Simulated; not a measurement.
**Gd (Fm-3m): seeking the equilibrium cell**

Aim: the volume at which the pressure of Gd (Fm-3m) vanishes.

Computed with an electronic-structure code (DFT PBE+U (U_eff = 6 eV on Gd 4f), scalar-relativistic, plane waves, PAW, unless a step's input says otherwise).

1 further run of the same task is left out (it didn't finish).

## (1) The system as given

Symmetry: Fm-3m, No. 225, cubic system. The conventional cell has a = 5.172 Å, b = 5.172 Å, c = 5.172 Å, α = 90.00°, β = 90.00°, γ = 90.00°. Gd (site symmetry m-3m) has 12 Gd at 3.66 Å as nearest neighbours.

Coordinates:

```cif
data_structure
_symmetry_space_group_name_H-M 'Fm-3m'
_symmetry_Int_Tables_number 225
_cell_length_a 5.1716
_cell_length_b 5.1716
_cell_length_c 5.1716
_cell_angle_alpha 90.000
_cell_angle_beta 90.000
_cell_angle_gamma 90.000
_cell_volume 138.32
loop_
_atom_site_label
_atom_site_type_symbol
_atom_site_symmetry_multiplicity
_atom_site_Wyckoff_symbol
_atom_site_fract_x
_atom_site_fract_y
_atom_site_fract_z
_atom_site_occupancy
Gd1 Gd 4 a 0.00000 0.00000 0.00000 1
```

Starting moments: Gd 7.00 μB.

## (2) First run, at the start cell

input.yaml

```yaml
crystal:
  lattice:
    - [0.0, 2.5858190855, 2.5858190855]
    - [2.5858190855, 0.0, 2.5858190855]
    - [2.5858190855, 2.5858190855, 0.0]
  atoms:
    - { symbol: Gd, position: [0.0, 0.0, 0.0], spin: 7.0 }
basis:
  ecutwfc: 420
  ecutrho_ratio: 4
kpoints:
  mp_grid: { grid: [5, 5, 5] }
hamiltonian:
  xc: pbe
  hubbard: { sites: [{ species: Gd, l: f, u_eff: 6.0 }] }
scf:
  occupations: { method: gaussian, width: 0.05 }
output:
  forces: true
  stress: true
  eigenvalues: true
  populations: true
  hubbard: { sites: [{ species: Gd, l: f }] }
magnetization:
  spin_polarized: true
```

Run with:

```console
$ dft run input.yaml --threads 2 --pin off --max-ram 5120MiB --backend cpu --events-out ev --progress --plain --runs-dir out
```

The program printed:

```text
Warning: RAYON_NUM_THREADS=2 ignored (pool sized by the plan → 2); use --threads N
Gd: projections on atomic orbitals take those of the free atom [Kr 4d10] 4f7 5s2 5p6 5d1 6s2, of charge +0.00 (hamiltonian.pseudopotentials.projection_atoms); the dataset's partial waves leave at most 2.5e-4 of an orbital's norm unspanned inside its sphere
Engine: dft, aarch64-unknown-linux-gnu
Pseudopotentials: kind: paw
Pseudopotential: Gd, paw, valence charge 18, recommended cutoff 420 eV (normal), Gd.paw
Functional definition: PBE
  parameter kappa = 0.804
  parameter beta = 0.06672455060314922
  exchange = pbe_x(kappa = kappa, mu = beta*pi^2/3)
  correlation = pbe_c(beta = beta)
Crystal: 1 atoms, lattice volume = 34.580 Å³
Basis set: ecut = 420 eV, 645 PW (Γ), exchange–correlation on 50×50×50 points (8 copies of the dense FFT grid, shifted against one another)
Bands: 17, of which v1, the nominal top of the filled ones, is band 9 counted from 1 (8 counted from 0)
Symmetry: 48 space group operations
Space group: Fm-3m (ITA 225), of the structure as read, at distance tolerance 3.3e-5 Å
Magnetic group: BNS 225.116 (UNI 1618), of the structure as read, at distance tolerance 3.3e-5 Å
k-points: 10 of 125
Non-local potential: Gd, projectors of the file, l = 0: 3, l = 1: 2, l = 2: 2, l = 3: 3
PAW form: soft (Blöchl's): semilocal exchange-correlation on the pseudo side does not see the compensation charge
PAW one-centre angular grid: Gd, 590 points (default); XC on 64 Gauss nodes
Initial density: superposition of atomic densities (chi_scale 0.1, normalization cell)
Starting moments: Σ|m| = 7 μB on 1 of 1 site
Initial wavefunctions: pseudopotential atomic-orbital guess
Functional: x = pbe(κ = 0.804, μ = 0.2195149727645171), c = pbe(β = 0.06672455060314922)
SCF iter   1: F=—  HF=-9330.904557 eV  |F-HF|=—  |Δ(HF+E_count)|=         —  Δρ=5.41e-2 (↑1.38e-2 ↓5.41e-2)  dr2=6.30e-1  dr2_m=3.42e-1  M=7.568 μB ∫|m|=7.568 μB  β_m=0.30  ethr=3.10e-3  ⟨swp⟩=5.3  Hψ=1419  notcnv=0
Mixer restart at iter 1: flushing history
preconditioner: auto → none  [insulator: Δε(μ)=0.203 eV  Ē_g=14.772 eV  σ=0.050 eV  W_gap=0.67  n_scr=14 (ndim 8)  ℏωp=25.3 eV  f_vac=0.000  D(μ)=4.87/eV (n_scr^D=64)  ε∞_Penn≈3.9]
SCF iter   2: F=—  HF=-9331.313414 eV  |F-HF|=—  |Δ(HF+E_count)|=   4.09e-1  Δρ=3.91e-2 (↑1.82e-2 ↓3.91e-2)  dr2=1.55e-1  dr2_m=2.51e-1  M=7.678 μB ∫|m|=7.678 μB  β_m=0.65  ethr=3.10e-3  ⟨swp⟩=3.2  Hψ=833  notcnv=0  defer=22
preconditioner: auto → Kerker (q_TF=auto, 2.447 Å⁻¹)  [metal: Δε(μ)=0.053 eV  Ē_g=14.835 eV  σ=0.050 eV  W_gap=0.48  n_scr=14 (ndim 8)  ℏωp=25.3 eV  f_vac=0.000  D(μ)=3.55/eV (n_scr^D=58)]
spin=Collinear: Kerker preconditioning applied to the charge; magnetization (m = ρ↑ − ρ↓) channel mixes plain (no charge-response kernel on spin).
SCF iter   3: F=—  HF=-9332.099044 eV  |F-HF|=—  |Δ(HF+E_count)|=   7.86e-1  Δρ=4.84e-3 (↑4.09e-3 ↓4.84e-3)  dr2=7.02e-3  dr2_m=2.17e-3  M=7.879 μB ∫|m|=7.879 μB  β_m=0.60  ethr=8.62e-4  ⟨swp⟩=3.0  Hψ=821  notcnv=0  defer=22
SCF iter   4: F=—  HF=-9332.103402 eV  |F-HF|=—  |Δ(HF+E_count)|=   4.36e-3  Δρ=2.83e-3 (↑2.83e-3 ↓1.74e-3)  dr2=6.14e-3  dr2_m=7.79e-4  M=7.904 μB ∫|m|=7.904 μB  β_m=0.71  ethr=3.90e-5  ⟨swp⟩=2.6  Hψ=813  notcnv=0  defer=22
SCF iter   5: F=—  HF=-9332.103787 eV  |F-HF|=—  |Δ(HF+E_count)|=   3.84e-4  Δρ=8.80e-4 (↑7.15e-4 ↓8.80e-4)  dr2=2.56e-4  dr2_m=1.39e-4  M=7.907 μB ∫|m|=7.907 μB  β_m=0.85  ethr=3.41e-5  ⟨swp⟩=2.0  Hψ=665  notcnv=0  defer=22
SCF iter   6: F=—  HF=-9332.104757 eV  |F-HF|=—  |Δ(HF+E_count)|=   9.71e-4  Δρ=2.32e-4 (↑1.65e-4 ↓2.32e-4)  dr2=2.89e-5  dr2_m=9.13e-6  M=7.918 μB ∫|m|=7.918 μB  β_m=0.90  ethr=1.42e-6  ⟨swp⟩=2.1  Hψ=576  notcnv=0  defer=22
SCF iter   7: F=—  HF=-9332.104825 eV  |F-HF|=—  |Δ(HF+E_count)|=   6.73e-5  Δρ=1.21e-4 (↑1.07e-4 ↓1.21e-4)  dr2=6.16e-7  dr2_m=3.96e-6  M=7.924 μB ∫|m|=7.924 μB  β_m=0.95  ethr=1.60e-7  ⟨swp⟩=2.2  Hψ=525  notcnv=0  defer=22
SCF iter   8: F=—  HF=-9332.104863 eV  |F-HF|=—  |Δ(HF+E_count)|=   3.81e-5  Δρ=9.04e-5 (↑6.56e-5 ↓9.04e-5)  dr2=6.78e-7  dr2_m=1.82e-6  M=7.932 μB ∫|m|=7.932 μB  β_m=0.98  ethr=3.42e-9  ⟨swp⟩=3.1  Hψ=569  notcnv=0  defer=22
SCF iter   9: F=—  HF=-9332.104901 eV  |F-HF|=—  |Δ(HF+E_count)|=   3.86e-5  Δρ=5.28e-5 (↑4.41e-5 ↓5.28e-5)  dr2=6.22e-7  dr2_m=6.24e-7  M=7.947 μB ∫|m|=7.947 μB  β_m=0.99  ethr=3.42e-9  ⟨swp⟩=3.5  Hψ=630  notcnv=0  defer=22
SCF iter  10: F=—  HF=-9332.104918 eV  |F-HF|=—  |Δ(HF+E_count)|=   1.67e-5  Δρ=2.98e-5 (↑2.06e-5 ↓2.98e-5)  dr2=1.63e-7  dr2_m=1.65e-7  M=7.972 μB ∫|m|=7.972 μB  β_m=0.99  ethr=3.42e-9  ⟨swp⟩=3.5  Hψ=705  notcnv=0  defer=22
SCF iter  11: F=—  HF=-9332.104920 eV  |F-HF|=—  |Δ(HF+E_count)|=   2.39e-6  Δρ=5.66e-6 (↑2.90e-6 ↓5.66e-6)  dr2=1.47e-8  dr2_m=2.69e-9  M=7.968 μB ∫|m|=7.968 μB  β_m=1.00  ethr=9.08e-10  ⟨swp⟩=3.1  Hψ=557  notcnv=0  defer=22
SCF iter  12: F=-9332.104920 eV  HF=-9332.104920 eV  |F-HF|=2.75e-9  |Δ(HF+E_count)|=   1.41e-8  Δρ=1.94e-6 (↑1.87e-6 ↓1.94e-6)  dr2=1.77e-10  dr2_m=1.10e-9  M=7.968 μB ∫|m|=7.968 μB  ethr=8.19e-11  ⟨swp⟩=6.3  Hψ=1406  notcnv=0
SCF 1 converged in 12 iterations: F = -9332.104920 eV  dr2 = 1.77e-10
SCF converged after 12 iterations
Magnetization: 7.9678 μB (12.9839 up, 5.0161 down)
Absolute magnetization: 7.9678 μB (∫|ρ↑−ρ↓|, with the PAW one-centre terms)
Spin contamination: 0.0052 ħ² per cell (⟨S²⟩ above its minimum at these occupations)
Per-site moments (μB) at R_I (Å): [(7.606757383061498, 1.5084714234798837)]
Free energy (F): -9332.104920 eV
Harris-Foulkes:  -9332.104920 eV  (|F-HF|=2.75e-9)
Internal energy: -9332.102263 eV  (E = F + TS)
E sigma→0 (E₀):  -9332.103592 eV
Entropy (-TS):   -0.002658 eV (-2.658 meV/atom)
Fermi energy:    11.551392 eV
--- Per-component energies (eV) ---
  E_band       = -70.167095
  E_kinetic    = 403.794375
  E_local      = -2160.538200  (includes V_loc(G=0)·N_el)
  E_nonlocal   = 285.227921
  E_hartree    = 888.493699
  E_xc         = -233.597970
  E_vxc        = -253.297118  (∫ρ·V_xc dr)
  E_hubbard    = 0.019680  (on-site DFT+U / exact-exchange correction)
  E_vhub       = -20.962389  (the Hubbard potential's part of the band-sum identity)
  E_paw        = -6447.433089  (= ΣΔE_a)
  E_vpaw       = -101.378632  (= ΣTr[D̂ρ^β])
  E_aug_tail   = 0.000000  (compensation charges beyond the density's cutoff)
  E_ewald      = -2068.068680
  E_smearing   = -0.002658  (= −TS)
  E_closure    = 0.000000  (closes the sum)
  Σ components = -9332.104920   (vs F -9332.104920, Δ=0.00e0)
--- Forces (eV/Å), atoms counted from 1 ---
  atom   1  Gd     0.00000000     0.00000000     0.00000000
  max |Σ_I F_I| component: 1.31e-31 eV/Å
--- Stress (GPa, compression-positive) ---
       -0.322786       0.000000      -0.000000
        0.000000      -0.322786       0.000000
       -0.000000       0.000000      -0.322786
  P = ⅓ Tr σ = -0.3228 GPa (-3.228 kbar)
--- Band table (eV; the first three rows and the last of 20) ---
  k-point 0 ↑: bands = ["-33.9671", "-11.0255", "-11.0255", "-11.0255", "3.2544", "3.3292", "3.3292", "3.3292", "3.4198", "3.4198", "3.4198", "6.5595", "12.7891", "12.7891", "12.7891", "14.9582", "14.9582"]
  k-point 1 ↑: bands = ["-33.9499", "-11.2381", "-11.0533", "-11.0533", "3.2812", "3.3252", "3.3486", "3.3486", "3.3883", "3.3883", "3.4211", "7.4997", "12.0507", "13.1015", "13.1015", "14.7810", "14.7810"]
  k-point 2 ↑: bands = ["-33.9219", "-11.5638", "-11.0979", "-11.0979", "3.2851", "3.3278", "3.3278", "3.3597", "3.3933", "3.3933", "3.4231", "8.9398", "11.9794", "12.7770", "12.7770", "16.0788", "16.0788"]
  k-point 9 ↓: bands = ["-30.6306", "-9.0385", "-8.8717", "-8.7122", "11.3619", "12.3607", "12.6649", "14.4549", "14.6380", "14.6452", "14.7735", "14.7850", "14.8048", "14.8329", "15.7645", "17.6056", "19.0566"]
Occupation matrices written to <dir>
--- Löwdin populations: 1 site ---
  site symbol       q [e]    m [muB]
     0     Gd     17.9530     7.9404
  spilling = 0.002613 (of n_electrons = 18.000000)
--- Occupation matrices: 1 shell (run DFT+U table (all-electron-ortho-atomic); ε = 2.30e-4) ---
  Gd0 f_4F: site group Oh (m-3m)
  Gd0 f_4F up     Tr n = 6.9970  λ = 0.999 0.999 0.999 1.000 1.000 1.000 1.000  [7× z3 0.14 (T1u 0.43) T1u(0.43)]
  Gd0 f_4F dn     Tr n = 0.0036  λ = 0.000 0.000 0.000 0.000 0.001 0.001 0.001  [xyz 1.00 (A2u 1.00) A2u(1.00) | 3× z(x2-y2) 0.33 (T2u 1.00) T2u(1.00) | 3× z3 0.33 (T1u 1.00) T1u(1.00)]
  Tr n, λ and their labels are of the run-group-symmetrised matrices; stabiliser: 48 of 96 elements of G0×{1,Θ} (closed), max defect 3.8e-15 at τ = 4.9e-5
```

It took 1.7 s on 2 threads of Arm Neoverse V1, shared host; peak memory 0.33 GiB.

Result: volume 34.580 Å³/atom, pressure -0.32 GPa, no gap, moments in the atoms' spheres Gd 7.61 μB.

## (3) The same volume, run 2

Edit input.yaml of step 2 so:

```diff
@@ -11,3 +11,3 @@
 kpoints:
-  mp_grid: { grid: [5, 5, 5] }
+  mp_grid: { grid: [16, 16, 16] }
 hamiltonian:
@@ -17,2 +17,3 @@
   occupations: { method: gaussian, width: 0.05 }
+  lower_state_search: "off"
 output:
@@ -25 +26,7 @@
   spin_polarized: true
+checkpoint:
+  read: start.run
+  write: ck
+  compress: false
+  write_wavefunctions: false
+  write_every: 100000
```

start.run holds the state that an earlier run reached from these same starting moments.

Run with:

```console
$ dft run input.yaml --threads 2 --pin off --max-ram 5120MiB --backend cpu --events-out ev --progress --plain --runs-dir out
```

The program printed:

```text
Warning: RAYON_NUM_THREADS=2 ignored (pool sized by the plan → 2); use --threads N
Gd: projections on atomic orbitals take those of the free atom [Kr 4d10] 4f7 5s2 5p6 5d1 6s2, of charge +0.00 (hamiltonian.pseudopotentials.projection_atoms); the dataset's partial waves leave at most 2.5e-4 of an orbital's norm unspanned inside its sphere
Engine: dft, aarch64-unknown-linux-gnu
Pseudopotentials: kind: paw
Pseudopotential: Gd, paw, valence charge 18, recommended cutoff 420 eV (normal), Gd.paw
Functional definition: PBE
  parameter kappa = 0.804
  parameter beta = 0.06672455060314922
  exchange = pbe_x(kappa = kappa, mu = beta*pi^2/3)
  correlation = pbe_c(beta = beta)
Crystal: 1 atoms, lattice volume = 34.580 Å³
Basis set: ecut = 420 eV, 645 PW (Γ), exchange–correlation on 50×50×50 points (8 copies of the dense FFT grid, shifted against one another)
Bands: 17, of which v1, the nominal top of the filled ones, is band 9 counted from 1 (8 counted from 0)
Symmetry: 48 space group operations
Space group: Fm-3m (ITA 225), of the structure as read, at distance tolerance 3.3e-5 Å
Magnetic group: BNS 225.116 (UNI 1618), of the structure as read, at distance tolerance 3.3e-5 Å
k-points: 145 of 4096
Non-local potential: Gd, projectors of the file, l = 0: 3, l = 1: 2, l = 2: 2, l = 3: 3
PAW form: soft (Blöchl's): semilocal exchange-correlation on the pseudo side does not see the compensation charge
PAW one-centre angular grid: Gd, 590 points (default); XC on 64 Gauss nodes
Initial density: read from a saved state, or passed on in memory by an earlier SCF of this step, an earlier step, the calling program or the single point that the run made first
Stability of the state it starts from, as read at its close in the collinear treatment: not read negative (Ritz values of 1 − χ₀K, real part plus size of imaginary part, from 0.099 to 0.23, by its mixing steps under the symmetry group of the SCF that read it); its run was given moments
Starting moments: Σ|m| = 7 μB on 1 of 1 site; this step starts from the density that it was given
Initial wavefunctions: pseudopotential atomic-orbital guess
Functional: x = pbe(κ = 0.804, μ = 0.2195149727645171), c = pbe(β = 0.06672455060314922)
iter 1 solved again at ethr=2.53e-6 eV; its pass at ethr=3.10e-3 eV (dr2=4.55e-4 eV) is discarded
SCF iter   1: F=—  HF=-9332.084215 eV  |F-HF|=—  |Δ(HF+E_count)|=         —  Δρ=1.01e-3 (↑1.01e-3 ↓9.63e-4)  dr2=4.77e-4  dr2_m=1.84e-4  M=7.918 μB ∫|m|=7.918 μB  β_m=0.30  ethr=2.53e-6  ⟨swp⟩=2.2  Hψ=32027  notcnv=0
preconditioner: auto → Kerker (q_TF=auto, 2.447 Å⁻¹)  [metal: Δε(μ)=0.005 eV  Ē_g=15.239 eV  σ=0.050 eV  W_gap=0.06  n_scr=14 (ndim 8)  ℏωp=25.3 eV  f_vac=0.000  D(μ)=1.86/eV (n_scr^D=14)]
spin=Collinear: Kerker preconditioning applied to the charge; magnetization (m = ρ↑ − ρ↓) channel mixes plain (no charge-response kernel on spin).
SCF iter   2: F=—  HF=-9332.084492 eV  |F-HF|=—  |Δ(HF+E_count)|=   2.77e-4  Δρ=8.58e-4 (↑8.19e-4 ↓8.58e-4)  dr2=3.35e-4  dr2_m=1.42e-4  M=7.909 μB ∫|m|=7.909 μB  β_m=0.43  ethr=2.53e-6  ⟨swp⟩=1.0  Hψ=4930  notcnv=0
SCF iter   3: F=—  HF=-9332.085364 eV  |F-HF|=—  |Δ(HF+E_count)|=   8.71e-4  Δρ=5.60e-4 (↑4.00e-4 ↓5.60e-4)  dr2=7.29e-5  dr2_m=6.35e-5  M=7.872 μB ∫|m|=7.872 μB  β_m=0.43  ethr=1.86e-6  ⟨swp⟩=2.5  Hψ=5865  notcnv=0
SCF iter   4: F=—  HF=-9332.086105 eV  |F-HF|=—  |Δ(HF+E_count)|=   7.41e-4  Δρ=2.90e-4 (↑2.55e-4 ↓2.90e-4)  dr2=1.09e-5  dr2_m=2.16e-5  M=7.832 μB ∫|m|=7.832 μB  β_m=0.75  ethr=4.05e-7  ⟨swp⟩=2.7  Hψ=7629  notcnv=0
SCF iter   5: F=—  HF=-9332.086443 eV  |F-HF|=—  |Δ(HF+E_count)|=   3.38e-4  Δρ=6.36e-5 (↑6.36e-5 ↓6.18e-5)  dr2=6.03e-7  dr2_m=9.90e-7  M=7.798 μB ∫|m|=7.798 μB  β_m=0.68  ethr=6.04e-8  ⟨swp⟩=3.7  Hψ=8770  notcnv=0
SCF iter   6: F=—  HF=-9332.086445 eV  |F-HF|=—  |Δ(HF+E_count)|=   2.40e-6  Δρ=3.06e-5 (↑2.32e-5 ↓3.06e-5)  dr2=8.47e-8  dr2_m=2.16e-7  M=7.799 μB ∫|m|=7.799 μB  β_m=0.84  ethr=5.56e-10  ⟨swp⟩=5.2  Hψ=27098  notcnv=0
SCF iter   7: F=-9332.086447 eV  HF=-9332.086447 eV  |F-HF|=2.55e-7  |Δ(HF+E_count)|=   1.35e-6  Δρ=1.62e-5 (↑8.50e-6 ↓1.62e-5)  dr2=4.39e-8  dr2_m=4.64e-8  M=7.799 μB ∫|m|=7.799 μB  ethr=4.71e-10  ⟨swp⟩=6.1  Hψ=21147  notcnv=0
SCF 1 converged in 7 iterations: F = -9332.086447 eV  dr2 = 4.39e-8
SCF converged after 7 iterations
Magnetization: 7.7995 μB (12.8997 up, 5.1003 down)
Absolute magnetization: 7.7995 μB (∫|ρ↑−ρ↓|, with the PAW one-centre terms)
Spin contamination: 0.0048 ħ² per cell (⟨S²⟩ above its minimum at these occupations)
Per-site moments (μB) at R_I (Å): [(7.4995260083, 1.5084714234798837)]
Free energy (F): -9332.086447 eV
Harris-Foulkes:  -9332.086447 eV  (|F-HF|=2.55e-7)
Internal energy: -9332.084485 eV  (E = F + TS)
E sigma→0 (E₀):  -9332.085466 eV
Entropy (-TS):   -0.001962 eV (-1.962 meV/atom)
Fermi energy:    11.756730 eV
--- Per-component energies (eV) ---
  E_band       = -69.911464
  E_kinetic    = 403.596290
  E_local      = -2160.708481  (includes V_loc(G=0)·N_el)
  E_nonlocal   = 285.323303
  E_hartree    = 888.634183
  E_xc         = -233.472094
  E_vxc        = -253.135686  (∫ρ·V_xc dr)
  E_hubbard    = 0.021576  (on-site DFT+U / exact-exchange correction)
  E_vhub       = -20.960024  (the Hubbard potential's part of the band-sum identity)
  E_paw        = -6447.410583  (= ΣΔE_a)
  E_vpaw       = -101.293863  (= ΣTr[D̂ρ^β])
  E_aug_tail   = 0.000000  (compensation charges beyond the density's cutoff)
  E_ewald      = -2068.068680
  E_smearing   = -0.001962  (= −TS)
  E_closure    = 0.000000  (closes the sum)
  Σ components = -9332.086447   (vs F -9332.086447, Δ=0.00e0)
--- Forces (eV/Å), atoms counted from 1 ---
  atom   1  Gd     0.00000000    -0.00000000    -0.00000000
  max |Σ_I F_I| component: 5.59e-31 eV/Å
--- Stress (GPa, compression-positive) ---
       -0.927120       0.000000       0.000000
       -0.000000      -0.927120       0.000000
        0.000000       0.000000      -0.927120
  P = ⅓ Tr σ = -0.9271 GPa (-9.271 kbar)
--- Band table (eV; the first three rows and the last of 290) ---
  k-point 0 ↑: bands = ["-33.9402", "-10.9942", "-10.9942", "-10.9942", "3.2787", "3.3459", "3.3459", "3.3459", "3.4388", "3.4388", "3.4388", "6.6175", "12.8490", "12.8490", "12.8490", "14.9922", "14.9922"]
  k-point 1 ↑: bands = ["-33.9383", "-11.0180", "-10.9972", "-10.9972", "3.2820", "3.3450", "3.3483", "3.3483", "3.4351", "3.4351", "3.4390", "6.7179", "12.7471", "12.9000", "12.9000", "14.9403", "14.9403"]
  k-point 2 ↑: bands = ["-33.9329", "-11.0851", "-11.0059", "-11.0059", "3.2911", "3.3430", "3.3547", "3.3547", "3.4248", "3.4248", "3.4394", "7.0086", "12.4884", "13.0278", "13.0278", "14.8318", "14.8318"]
  k-point 144 ↓: bands = ["-30.6316", "-8.9822", "-8.9822", "-8.7813", "11.3644", "12.6300", "12.6300", "14.0920", "14.6617", "14.6617", "14.7968", "14.8052", "14.8123", "14.8123", "15.5077", "18.5164", "20.1496"]
Occupation matrices written to <dir>
--- Löwdin populations: 1 site ---
  site symbol       q [e]    m [muB]
     0     Gd     17.9554     7.7763
  spilling = 0.002477 (of n_electrons = 18.000000)
--- Occupation matrices: 1 shell (run DFT+U table (all-electron-ortho-atomic); ε = 9.20e-5) ---
  Gd0 f_4F: site group Oh (m-3m)
  Gd0 f_4F up     Tr n = 6.9969  λ = 0.999 0.999 0.999 1.000 1.000 1.000 1.000  [3× z(x2-y2) 0.33 (T2u 1.00) T2u(1.00) | 4× z3 0.25 (T1u 0.75) T1u(0.75)]
  Gd0 f_4F dn     Tr n = 0.0041  λ = 0.000 0.000 0.000 0.000 0.001 0.001 0.001  [xyz 1.00 (A2u 1.00) A2u(1.00) | 3× z(x2-y2) 0.33 (T2u 1.00) T2u(1.00) | 3× z3 0.33 (T1u 1.00) T1u(1.00)]
  Tr n, λ and their labels are of the run-group-symmetrised matrices; stabiliser: 48 of 96 elements of G0×{1,Θ} (closed), max defect 3.9e-15 at τ = 2.0e-5
```

Run time: 6.8 s. Hardware: 2 threads of Arm Neoverse V1, shared host; peak memory 0.45 GiB.

Result: volume 34.580 Å³/atom, pressure -0.93 GPa, a metal on this mesh, moments in the atoms' spheres Gd 7.50 μB.

[end of part 1 of 3]
